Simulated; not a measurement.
# HgPd (P4/mmm): charge-density difference against the sublattices in Python

Wanted for HgPd (P4/mmm): a charge-density difference against the sublattices.

Computed with an electronic-structure code through its Python package. Level of theory: DFT PBEsol, plane waves, PAW.

## 1. Starting point

Symmetry: P4/mmm, No. 123, tetragonal system. The conventional cell has a = 3.026 Å, b = 3.026 Å, c = 3.702 Å, α = 90.00°, β = 90.00°, γ = 90.00°. Around Hg (site symmetry 4/mmm) lie 8 Pd at 2.83 Å and 4 Hg at 3.03 Å. Pd (site symmetry 4/mmm) is surrounded by 8 Hg at 2.83 Å and 4 Pd at 3.03 Å.

No structure file is read: the coordinates are typed or built in the script.

## 2. Script

hgpd_drho.py

```python
"""Density of HgPd less that of its sublattices."""

import dft as az
import numpy as np

FUNCTIONAL = "pbesol"
FILLING = "fermi_dirac"
SMEARING_WIDTH = 0.05
CUTOFF = 460
KMESH = (10, 10, 8)

VECTORS = np.array([
    [3.026, 0.0, 0.0],
    [0.0, 3.026, 0.0],
    [0.0, 0.0, 3.702],
])
SITES = [
    ("Hg", (0.0, 0.0, 0.0)),
    ("Pd", (0.5, 0.5, 0.5)),
]


def crystal_on(cell):
    crystal = az.Crystal(lattice=az.Lattice.of(cell))
    for symbol, position in SITES:
        crystal = crystal.atom(symbol, position)
    return crystal

# one cutoff and one grid for all runs, so that the fields can be subtracted
def solve(crystal):
    return (
        crystal.calculation()
        .functional(FUNCTIONAL)
        .occupations(FILLING, width=SMEARING_WIDTH)
        .basis(CUTOFF, grid_basis="typed")
        .kpoints(*KMESH)
        .density()
        .run(threads=1)
    )


whole = solve(crystal_on(VECTORS))
difference = whole.density().channels[0].density_e_per_ang3.copy()
binding = whole.report["free_energy_ev"]
for element in ["Hg", "Pd"]:
    part = az.Crystal(lattice=az.Lattice.of(VECTORS))
    for symbol, position in SITES:
        if symbol == element:
            part = part.atom(symbol, position)
    alone = solve(part)
    difference -= alone.density().channels[0].density_e_per_ang3
    binding -= alone.report["free_energy_ev"]
    print(f"{element} sublattice: {alone.report['n_electrons']:g} electrons, {alone.report['n_iterations']} iterations")

voxel = abs(np.linalg.det(VECTORS)) / difference.size
print(f"energy of the crystal less its unpolarised sublattices: {binding / len(SITES):.4f} eV/atom")
print(f"net charge of the difference {difference.sum() * voxel:.5f} e, charge rearranged {0.5 * np.abs(difference).sum() * voxel:.3f} e")
print(f"extremes {difference.min():.4f} and {difference.max():.4f} e/A^3")
for (symbol, position) in SITES:
    index = tuple(int(round(p * n)) % n for p, n in zip(position, difference.shape))
    print(f"  change of the pseudo-density at the grid point nearest {symbol}: {difference[index]:+.4f} e/A^3")
```

## 3. The input behind the calls

The package turns the script's settings into the engine's input (first run):

```yaml
crystal:
  lattice:
    - [3.026, 0.0, 0.0]
    - [0.0, 3.026, 0.0]
    - [0.0, 0.0, 3.702]
  atoms:
    - { symbol: Hg, position: [0.0, 0.0, 0.0] }
    - { symbol: Pd, position: [0.5, 0.5, 0.5] }
basis:
  ecutwfc: 460.0
  fft_grid_basis: typed
kpoints:
  mp_grid:
    grid: [10, 10, 8]
hamiltonian:
  xc: pbesol
scf:
  occupations:
    method: fermi_dirac
    width: 0.05
output:
  write_density: true
```

## 4. Running it

The run is started by

```console
> python hgpd_drho.py
```

Log:

```text
Hg sublattice: 20 electrons, 6 iterations
Pd sublattice: 18 electrons, 6 iterations
energy of the crystal less its unpolarised sublattices: -1.4632 eV/atom
net charge of the difference -0.00000 e, charge rearranged 0.341 e
extremes -0.2224 and 0.2145 e/A^3
  change of the pseudo-density at the grid point nearest Hg: -0.2224 e/A^3
  change of the pseudo-density at the grid point nearest Pd: -0.0075 e/A^3
```

It took 8.8 s on 1 thread of Arm Neoverse V2, shared host; peak memory 0.41 GiB.

## 5. What changed from run to run

The engine's inputs for the other runs:

Run 2, against run 1:

```diff
@@ -8 +7,0 @@
-    - { symbol: Pd, position: [0.5, 0.5, 0.5] }
```

Run 3, against run 1:

```diff
@@ -7 +6,0 @@
-    - { symbol: Hg, position: [0.0, 0.0, 0.0] }
```

## 6. The engine's runs

The 3 runs, in the order started:

```
run          system  energy (eV/atom)  volume (Å³/atom)  SCF cycles  CPU time (s)
  1  HgPd (2 atoms)       -10287.5854             16.95           7           3.8
  2     Hg (1 atom)       -13667.8542             33.90           6             2
  3     Pd (1 atom)        -6904.3902             33.90           6           2.2
```

Energies are free energies F = E - TS of the smeared occupations. Totals carry meaning only in balanced differences at one level of theory.

## 7. Results

| quantity | value |
| --- | --- |
| crystal less its sublattices | -1.4632 eV/atom |
| runs compared | 3 |

All 3 runs converged, in 6 to 7 cycles. Caveats:
- Spin is left out of this run.
- For a metal this k-point mesh is coarse: on a finer one energies can move by several to tens of meV an atom and pressures by half a GPa or more, differences at one mesh by less.
- Spin-orbit coupling, which matters for elements this heavy, is left out.
- Grid values close to the nuclei reflect the PAW or pseudopotential construction, not the all-electron fields.
- Charge moved counts every rearrangement, bonding and polarisation too, and is no transfer between atoms; the bare sublattices are artificial references.
